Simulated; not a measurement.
# GeP+ (triplet): from Hartree-Fock to the top rungs at distance Ge1–P2 = 4.223 Å, cc-pVDZ

Aim: climb from Hartree-Fock through coupled cluster and multireference methods for GeP+ (triplet) at one geometry and basis, and see what each rung misses.

The runs use an electronic-structure code, Gaussian basis; cc-pVDZ, core rule «outside noble gas», up to 19 orbitals frozen.

The runs, in order: UHF; CCSD(T) on ROHF; CCSD(T) on UHF; BCCD(T) on ROHF; CISD as a restricted active space (open shells left free, so some higher excitations enter); CCSDT(Q) on ROHF; CCSDT(Q) on UHF; CCSDTQ on ROHF; CCSDTQ on UHF; CASSCF and MRCISD+Q, 4 electrons in 4 orbitals; CASSCF and NEVPT2, 4 electrons in 4 orbitals; CASSCF and MRCISD+Q, 8 electrons in 8 orbitals; CASSCF and NEVPT2, 8 electrons in 8 orbitals; Full CI; Full CI in the symmetry of the determinant.

7 further runs of the same task are left out: 4 for a known fault of the program, 3 that didn't finish. Runs told in other sessions of the task aren't counted.

## Step 1: The geometry

The geometry derives from a PBE0/def2-TZVP stationary point (not a proven minimum). One bond is set to the value named and the two fragments are kept rigid. No spin-orbit coupling is included. The filled d shell of Ge may be among the frozen orbitals whatever the setting's name suggests.

2 atoms, charge 1, spin multiplicity 3.

Atoms are counted from 1 here; the program's logs count them from 0.

No contacts short enough for the rule that draws bonds.

In the tables R marks a restricted open-shell determinant and U an unrestricted one; 'pair' is the active space of 4 electrons in 4 orbitals; 'valence' is the active space of 8 electrons in 8 orbitals; energies count from the table's Hartree-Fock row.

## Step 2: UHF

Contents of in.yaml:

```yaml
crystal:
  periodic: [false, false, false]
  atoms:
    - {symbol: Ge, position_ang: [0.000000, 0.000000, 0.000000]}
    - {symbol: P, position_ang: [0.000000, 0.000000, 4.223000]}
basis:
  gaussian: {orbitals: cc-pVDZ}
total_charge: 1
magnetization: {spin_polarized: true, initial_magnetization: 2}
hamiltonian: {xc: hf}
output: {orbitals: {seedname: orbitals}}
```

Started as:

```sh
> dft run in.yaml --threads 1 --pin off --events-out ev --progress --plain --max-ram 4096MiB --backend cpu
```

Log:

```text
Functional definition: HF
  name "HF"
  cite "Fock, Z. Phys. 61, 126 (1930) doi:10.1007/BF01340294"
  parent pbe
  exchange = exact_x
  correlation = 0
523 factors; integrals over basis functions are off by at most 2.1e-4 eV
mean field evaluation 1: about -65725.3441 eV, gradient 1.6e1 eV
mean field evaluation 2: about -65725.3650 eV, gradient 1.6e1 eV
mean field evaluation 4: about -65730.9752 eV, gradient 8.6e0 eV
mean field evaluation 8: about -65735.3507 eV, gradient 5.7e-1 eV
mean field evaluation 16: about -65735.3582 eV, gradient 3.7e-4 eV
mean field evaluation 32: about -65735.4011 eV, gradient 2.2e-2 eV
mean field evaluation 64: about -65735.3582 eV, gradient 1.1e-6 eV
mean field evaluation 96: about -65735.3574 eV, gradient 2.2e-1 eV
mean field evaluation 128: about -65734.2932 eV, gradient 4.1e0 eV
mean field evaluation 160: about -65732.5272 eV, gradient 6.8e0 eV
mean field evaluation 192: about -65734.3951 eV, gradient 4.2e-3 eV
mean field evaluation 224: about -65733.0413 eV, gradient 5.4e0 eV
mean field -65735.40111647 eV, -2415.7314339750 hartree, gradient 2.1e-6 eV, S^2 3.008842; 6 other end points of the search recorded, 0 dependent functions left out
reference -65735.40111647 eV, -2415.7314339750 hartree; 24, 22 occupied and 21, 23 virtual orbitals, 523 factors
Total energy: -65735.40111647 eV, -2415.7314339750 hartree
```

Wall time 2.9 s (1 thread of AMD EPYC 7R13, shared host).

From the report: ⟨S²⟩ of the determinant 3.009 (pure triplet: 2.00). The determinant of HF (⟨S²⟩ 3.01) is far from a pure spin state, so its energy mixes those of several spin states; that is harmless only where they are near-degenerate.

## Step 3: CCSD(T) on ROHF

Contents of in.yaml:

```yaml
crystal:
  periodic: [false, false, false]
  atoms:
    - {symbol: Ge, position_ang: [0.000000, 0.000000, 0.000000]}
    - {symbol: P, position_ang: [0.000000, 0.000000, 4.223000]}
basis:
  gaussian: {orbitals: cc-pVDZ}
total_charge: 1
magnetization: {spin_polarized: false, initial_magnetization: 2}
correlation: {method: ccsd_t, electrons: outside_noble_gas}
output: {forces: true}
```

Same command.

Log, shortened:

```text
Functional definition: HF
  name "HF"
  cite "Fock, Z. Phys. 61, 126 (1930) doi:10.1007/BF01340294"
  parent pbe
[...]
523 factors; integrals over basis functions are off by at most 2.1e-4 eV
[...]
mean field -65733.18255583 eV, -2415.6499033755 hartree, gradient 2.8e-6 eV, S^2 2.000000; 36 other end points of the search recorded, 0 dependent functions left out
[...]
determinant -65733.18255583 eV, -2415.6499033755 hartree, with singles and doubles -65737.26290604 eV, -2415.7998534799 hartree
determinant -65733.16898169 eV, -2415.6494045348 hartree, with singles and doubles -65737.24952214 eV, -2415.7993616304 hartree
determinant -65732.96237579 eV, -2415.6418119082 hartree, with singles and doubles -65738.05153529 eV, -2415.8288350702 hartree
determinant -65732.87924838 eV, -2415.6387570320 hartree, with singles and doubles -65736.95711768 eV, -2415.7886159649 hartree
[...]
unrestricted determinant -65735.40111647 eV, -2415.7314339750 hartree, S^2 3.0088
19 core orbitals not correlated: weight in the atoms' cores, before any rotation towards them, 1.000 or more for the frozen orbitals, at most 0.000 for the correlated occupied ones
reference -65732.96237579 eV, -2415.6418119082 hartree; 5, 3 occupied and 21, 23 virtual orbitals, 523 factors
second order -3.56981158 eV of doubles, -0.10084084 eV of singles
cycle   1  -5.84072483 eV  change   -1.4e-6 eV  update   1.8e-6
[...]
cycle   9  -5.84072372 eV  change    5.6e-7 eV  update   1.7e-7
perturbative correction -0.13488007 eV, -0.0049567513 hartree
WARN: these amplitudes may be one of several solutions (largest doubles amplitude 0.12, level shift 2.66 eV)
[...]
Total energy: -65738.93797959 eV, -2415.8614112972 hartree
Atom 0 at     0.000000     0.000000     0.000000 Å, force    -0.000000    -0.000000     0.147888 eV/Å
Atom 1 at     0.000000     0.000000     4.223000 Å, force     0.000000     0.000000    -0.147888 eV/Å
Dipole moment:    -0.000000    -0.000000    -1.175604 e Å
```

Run time: 26 s. Hardware: 1 thread of AMD EPYC 7R13, shared host.

From the report: correlation -5.9756 eV; T1 0.291; largest double amplitude 0.12. The report flags that the cluster equations may have other roots.

## Step 4: CCSD(T) on UHF

in.yaml: that of step 3 with these lines changed.

```diff
@@ -8,3 +8,3 @@
 total_charge: 1
-magnetization: {spin_polarized: false, initial_magnetization: 2}
+magnetization: {spin_polarized: true, initial_magnetization: 2}
 correlation: {method: ccsd_t, electrons: outside_noble_gas}
```

The command is unchanged.

Log, shortened:

```text
Functional definition: HF
  name "HF"
  cite "Fock, Z. Phys. 61, 126 (1930) doi:10.1007/BF01340294"
  parent pbe
[...]
523 factors; integrals over basis functions are off by at most 2.1e-4 eV
[...]
mean field -65735.40111647 eV, -2415.7314339750 hartree, gradient 1.0e-6 eV, S^2 3.008842; 28 other end points of the search recorded, 0 dependent functions left out
determinant -65735.40111647 eV, -2415.7314339750 hartree, with singles and doubles -65738.90672658 eV, -2415.8602627704 hartree
determinant -65735.35821628 eV, -2415.7298574223 hartree, with singles and doubles -65738.87398670 eV, -2415.8590596020 hartree
determinant -65734.55970449 eV, -2415.7005126553 hartree, with singles and doubles -65738.06798434 eV, -2415.8294395618 hartree
determinant -65734.54242117 eV, -2415.6998775049 hartree, with singles and doubles -65738.08972664 eV, -2415.8302385763 hartree
[...]
determinant -65735.35821628 eV, -2415.7298574223 hartree, with singles and doubles -65738.87427589 eV, -2415.8590702297 hartree
19 core orbitals not correlated: weight in the atoms' cores, before any rotation towards them, 1.000 or more for the frozen orbitals, at most 0.000 for the correlated occupied ones
reference -65735.40111647 eV, -2415.7314339750 hartree; 5, 3 occupied and 21, 23 virtual orbitals, 523 factors
second order -2.60183816 eV of doubles, -0.00000000 eV of singles
cycle   1  -3.50508490 eV  change    3.2e-7 eV  update   3.8e-6
[...]
cycle  15  -3.50508409 eV  change    3.8e-8 eV  update   1.9e-8
perturbative correction -0.04479592 eV, -0.0016462195 hartree
[...]
Total energy: -65738.95099648 eV, -2415.8618896591 hartree
Atom 0 at     0.000000     0.000000     0.000000 Å, force     0.000000     0.000000     0.194176 eV/Å
Atom 1 at     0.000000     0.000000     4.223000 Å, force     0.000000    -0.000000    -0.194176 eV/Å
Dipole moment:     0.000000     0.000000    -1.073171 e Å
```

Run time: 19 s. Hardware: 1 thread of AMD EPYC 7R13, shared host.

From the report: ⟨S²⟩ of the determinant 3.009 (pure triplet: 2.00); correlation -3.5499 eV; T1 0.009; largest double amplitude 0.10. The determinant of CCSD(T) (⟨S²⟩ 3.01) is far from a pure spin state, so its energy mixes those of several spin states; high orders of coupled cluster remove much of that, low ones don't.

## Step 5: BCCD(T) on ROHF

Contents of in.yaml:

```yaml
crystal:
  periodic: [false, false, false]
  atoms:
    - {symbol: Ge, position_ang: [0.000000, 0.000000, 0.000000]}
    - {symbol: P, position_ang: [0.000000, 0.000000, 4.223000]}
basis:
  gaussian: {orbitals: cc-pVDZ}
total_charge: 1
magnetization: {spin_polarized: false, initial_magnetization: 2}
correlation: {method: bccd_t, electrons: outside_noble_gas}
```

The command is unchanged.

Log, shortened:

```text
Functional definition: HF
  name "HF"
  cite "Fock, Z. Phys. 61, 126 (1930) doi:10.1007/BF01340294"
  parent pbe
[...]
523 factors; integrals over basis functions are off by at most 2.1e-4 eV
[...]
mean field -65733.18255583 eV, -2415.6499033755 hartree, gradient 2.8e-6 eV, S^2 2.000000; 36 other end points of the search recorded, 0 dependent functions left out
[...]
determinant -65733.18255583 eV, -2415.6499033755 hartree, with singles and doubles -65737.26290604 eV, -2415.7998534799 hartree
determinant -65733.16898169 eV, -2415.6494045348 hartree, with singles and doubles -65737.24952214 eV, -2415.7993616304 hartree
determinant -65732.96237579 eV, -2415.6418119082 hartree, with singles and doubles -65738.05153529 eV, -2415.8288350702 hartree
determinant -65732.87924838 eV, -2415.6387570320 hartree, with singles and doubles -65736.95711768 eV, -2415.7886159649 hartree
[...]
determinant -65730.33492176 eV, -2415.5452547534 hartree, with singles and doubles -65734.53236818 eV, -2415.6995080641 hartree
determinant -65732.96237579 eV, -2415.6418119082 hartree, with singles and doubles -65738.80309921 eV, -2415.8564545350 hartree
unrestricted determinant -65735.40111647 eV, -2415.7314339750 hartree, S^2 3.0088
19 core orbitals not correlated: weight in the atoms' cores, before any rotation towards them, 1.000 or more for the frozen orbitals, at most 0.000 for the correlated occupied ones
reference -65732.96237579 eV, -2415.6418119082 hartree; 5, 3 occupied and 21, 23 virtual orbitals, 523 factors
second order -3.56981158 eV of doubles, -0.10084084 eV of singles
cycle   1  -6.16240030 eV  change   -3.2e-1 eV  update   1.3e-1
[...]
cycle  20  -5.90549770 eV  change    2.0e-6 eV  update   2.8e-6
perturbative correction -0.04642225 eV, -0.0017059862 hartree
WARN: these amplitudes may be one of several solutions (largest doubles amplitude 0.08, level shift 2.66 eV)
Total energy: -65738.91429574 eV, -2415.8605409320 hartree
```

It took 27 s on 1 thread of AMD EPYC 7R13, shared host.

From the report: correlation -5.9519 eV; largest double amplitude 0.08. The report flags that the cluster equations may have other roots.

## Step 6: CISD as a restricted active space (open shells left free, so some higher excitations enter)

in.yaml: that of step 5 with these lines changed.

```diff
@@ -9,2 +9,2 @@
 magnetization: {spin_polarized: false, initial_magnetization: 2}
-correlation: {method: bccd_t, electrons: outside_noble_gas}
+correlation: {active_space: {ras: {orbitals: [3, 2, 21], electrons: 8, max_holes: 2, max_particles: 2}, fixed_orbitals: true}}
```

The command is unchanged.

Log, shortened:

```text
Functional definition: HF
  name "HF"
  cite "Fock, Z. Phys. 61, 126 (1930) doi:10.1007/BF01340294"
  parent pbe
[...]
523 factors; integrals over basis functions are off by at most 2.1e-4 eV
[...]
mean field -65733.18255583 eV, -2415.6499033755 hartree, gradient 2.8e-6 eV, S^2 2.000000; 23 other end points of the search recorded, 0 dependent functions left out
reference -65733.18255583 eV, -2415.6499033755 hartree; 24, 22 occupied and 21, 23 virtual orbitals, 523 factors
state -65736.96294160 eV, -2415.7888299900 hartree
Total energy: -65736.96294160 eV, -2415.7888299900 hartree
```

It took 7 s on 1 thread of AMD EPYC 7R13, shared host.

From the report: 9,528 determinants.

## Step 7: CCSDT(Q) on ROHF

in.yaml: that of step 6 with these lines changed.

```diff
@@ -9,2 +9,2 @@
 magnetization: {spin_polarized: false, initial_magnetization: 2}
-correlation: {active_space: {ras: {orbitals: [3, 2, 21], electrons: 8, max_holes: 2, max_particles: 2}, fixed_orbitals: true}}
+correlation: {method: ccsdt_q, electrons: outside_noble_gas}
```

Same command.

Log, shortened:

```text
Functional definition: HF
  name "HF"
  cite "Fock, Z. Phys. 61, 126 (1930) doi:10.1007/BF01340294"
  parent pbe
[...]
820 factors; integrals over basis functions are off by at most 1.7e-7 eV
[...]
mean field -65733.18256782 eV, -2415.6499038160 hartree, gradient 1.1e-6 eV, S^2 2.000000; 33 other end points of the search recorded, 0 dependent functions left out
[...]
determinant -65733.18256782 eV, -2415.6499038160 hartree, with singles and doubles -65737.26293734 eV, -2415.7998546301 hartree
determinant -65733.16899674 eV, -2415.6494050879 hartree, with singles and doubles -65737.24955517 eV, -2415.7993628444 hartree
determinant -65732.96236105 eV, -2415.6418113665 hartree, with singles and doubles -65738.05153215 eV, -2415.8288349549 hartree
determinant -65732.87927557 eV, -2415.6387580313 hartree, with singles and doubles -65736.95716146 eV, -2415.7886175736 hartree
[...]
determinant -65730.33494356 eV, -2415.5452555545 hartree, with singles and doubles -65734.53241496 eV, -2415.6995097833 hartree
determinant -65732.96236105 eV, -2415.6418113665 hartree, with singles and doubles -65738.80311538 eV, -2415.8564551291 hartree
unrestricted determinant -65735.40112454 eV, -2415.7314342715 hartree, S^2 3.0088
19 core orbitals not correlated: weight in the atoms' cores, before any rotation towards them, 1.000 or more for the frozen orbitals, at most 0.000 for the correlated occupied ones
reference -65732.96236105 eV, -2415.6418113665 hartree; 5, 3 occupied and 21, 23 virtual orbitals, 820 factors
second order -3.56983889 eV of doubles, -0.10084183 eV of singles
cycle   1  -5.84075525 eV  change   -9.1e-7 eV  update   3.7e-2
[...]
cycle  39  -5.97012357 eV  change   -9.0e-9 eV  update   1.7e-7
perturbative correction -0.03388165 eV, -0.0012451275 hartree
WARN: these amplitudes may be one of several solutions (largest doubles amplitude 0.51, level shift 2.66 eV)
Total energy: -65738.96636626 eV, -2415.8624544883 hartree
```

It took 47 s on 1 thread of AMD EPYC 7R13, shared host; peak memory 0.32 GiB.

From the report: correlation -6.0040 eV; T1 0.197; largest double amplitude 0.51. The report flags that the cluster equations may have other roots.

## Step 8: CCSDT(Q) on UHF

in.yaml: that of step 7 with these lines changed.

```diff
@@ -8,3 +8,3 @@
 total_charge: 1
-magnetization: {spin_polarized: false, initial_magnetization: 2}
+magnetization: {spin_polarized: true, initial_magnetization: 2}
 correlation: {method: ccsdt_q, electrons: outside_noble_gas}
```

Same command.

Log, shortened:

```text
Functional definition: HF
  name "HF"
  cite "Fock, Z. Phys. 61, 126 (1930) doi:10.1007/BF01340294"
  parent pbe
[...]
820 factors; integrals over basis functions are off by at most 1.7e-7 eV
[...]
mean field -65735.40112454 eV, -2415.7314342715 hartree, gradient 2.1e-6 eV, S^2 3.008842; 29 other end points of the search recorded, 0 dependent functions left out
determinant -65735.40112454 eV, -2415.7314342715 hartree, with singles and doubles -65738.90673671 eV, -2415.8602631426 hartree
determinant -65735.35822492 eV, -2415.7298577398 hartree, with singles and doubles -65738.87399594 eV, -2415.8590599415 hartree
determinant -65734.55973560 eV, -2415.7005137984 hartree, with singles and doubles -65738.06801799 eV, -2415.8294407983 hartree
determinant -65734.54243874 eV, -2415.6998781506 hartree, with singles and doubles -65738.08975010 eV, -2415.8302394384 hartree
[...]
determinant -65735.40112454 eV, -2415.7314342715 hartree, with singles and doubles -65738.90621214 eV, -2415.8602438650 hartree
determinant -65735.35822492 eV, -2415.7298577398 hartree, with singles and doubles -65738.87428556 eV, -2415.8590705848 hartree
19 core orbitals not correlated: weight in the atoms' cores, before any rotation towards them, 1.000 or more for the frozen orbitals, at most 0.000 for the correlated occupied ones
reference -65735.40112454 eV, -2415.7314342715 hartree; 5, 3 occupied and 21, 23 virtual orbitals, 820 factors
second order -2.60184010 eV of doubles, -0.00000000 eV of singles
cycle   1  -3.24485299 eV  change   -6.4e-1 eV  update   7.0e-2
[...]
cycle  81  -3.56527573 eV  change   -1.0e-7 eV  update   5.2e-7
perturbative correction -0.00282361 eV, -0.0001037657 hartree
WARN: the results are in doubt because among natural orbitals the method converges to other amplitudes
Total energy: -65738.96922387 eV, -2415.8625595036 hartree
In doubt: among natural orbitals the method converges to other amplitudes
```

Wall time 37 s (1 thread of AMD EPYC 7R13, shared host).

From the report: ⟨S²⟩ of the determinant 3.009 (pure triplet: 2.00); correlation -3.5681 eV; T1 0.010; largest double amplitude 0.10. The determinant of CCSDT(Q) (⟨S²⟩ 3.01) is far from a pure spin state, so its energy mixes those of several spin states; high orders of coupled cluster remove much of that, low ones don't. Mind the lines of doubt at the end of the log.

## Step 9: CCSDTQ on ROHF

in.yaml: that of step 8 with these lines changed.

```diff
@@ -8,3 +8,3 @@
 total_charge: 1
-magnetization: {spin_polarized: true, initial_magnetization: 2}
-correlation: {method: ccsdt_q, electrons: outside_noble_gas}
+magnetization: {spin_polarized: false, initial_magnetization: 2}
+correlation: {method: ccsdtq, electrons: outside_noble_gas}
```

Started as:

```sh
> dft run in.yaml --threads 2 --pin off --events-out ev --progress --plain --max-ram 24576MiB --backend cuda --devices 0, --max-vram 18GiB
```

Log, shortened:

```text
Functional definition: HF
  name "HF"
  cite "Fock, Z. Phys. 61, 126 (1930) doi:10.1007/BF01340294"
  parent pbe
[...]
820 factors; integrals over basis functions are off by at most 1.7e-7 eV
[...]
mean field -65733.18256782 eV, -2415.6499038160 hartree, gradient 1.2e-6 eV, S^2 2.000000; 33 other end points of the search recorded, 0 dependent functions left out
[...]
determinant -65733.18256782 eV, -2415.6499038160 hartree, with singles and doubles -65737.26293561 eV, -2415.7998545665 hartree
determinant -65733.16899674 eV, -2415.6494050879 hartree, with singles and doubles -65737.24955376 eV, -2415.7993627926 hartree
determinant -65732.96236105 eV, -2415.6418113665 hartree, with singles and doubles -65738.05153402 eV, -2415.8288350235 hartree
determinant -65732.87927557 eV, -2415.6387580313 hartree, with singles and doubles -65736.95715955 eV, -2415.7886175036 hartree
[...]
determinant -65730.33853217 eV, -2415.5453874338 hartree, with singles and doubles -65734.40165433 eV, -2415.6947044188 hartree
determinant -65730.33494356 eV, -2415.5452555545 hartree, with singles and doubles -65734.53241323 eV, -2415.6995097200 hartree
determinant -65732.96236105 eV, -2415.6418113665 hartree, with singles and doubles -65738.80311824 eV, -2415.8564552341 hartree
unrestricted determinant -65735.40112454 eV, -2415.7314342715 hartree, S^2 3.0088
19 core orbitals not correlated: weight in the atoms' cores, before any rotation towards them, 1.000 or more for the frozen orbitals, at most 0.000 for the correlated occupied ones
reference -65732.96236105 eV, -2415.6418113665 hartree; 5, 3 occupied and 21, 23 virtual orbitals, 820 factors
second order -3.56983889 eV of doubles, -0.10084183 eV of singles
cycle   1  -5.84075601 eV  change    1.2e-6 eV  update   3.7e-2
[...]
cycle  47  -5.99559246 eV  change   -9.4e-8 eV  update   1.8e-7
WARN: these amplitudes may be one of several solutions (largest doubles amplitude 0.58, level shift 2.66 eV)
Total energy: -65738.95795351 eV, -2415.8621453254 hartree
```

Run time: 31 s. Hardware: 1 × H100 (card shared with other runs) with 2 threads of AMD EPYC 7R13, shared host; peak host memory 0.87 GiB.

From the report: correlation -5.9956 eV; T1 0.175; largest double amplitude 0.58. The report flags that the cluster equations may have other roots.

(Continued in part 2 of 2.)
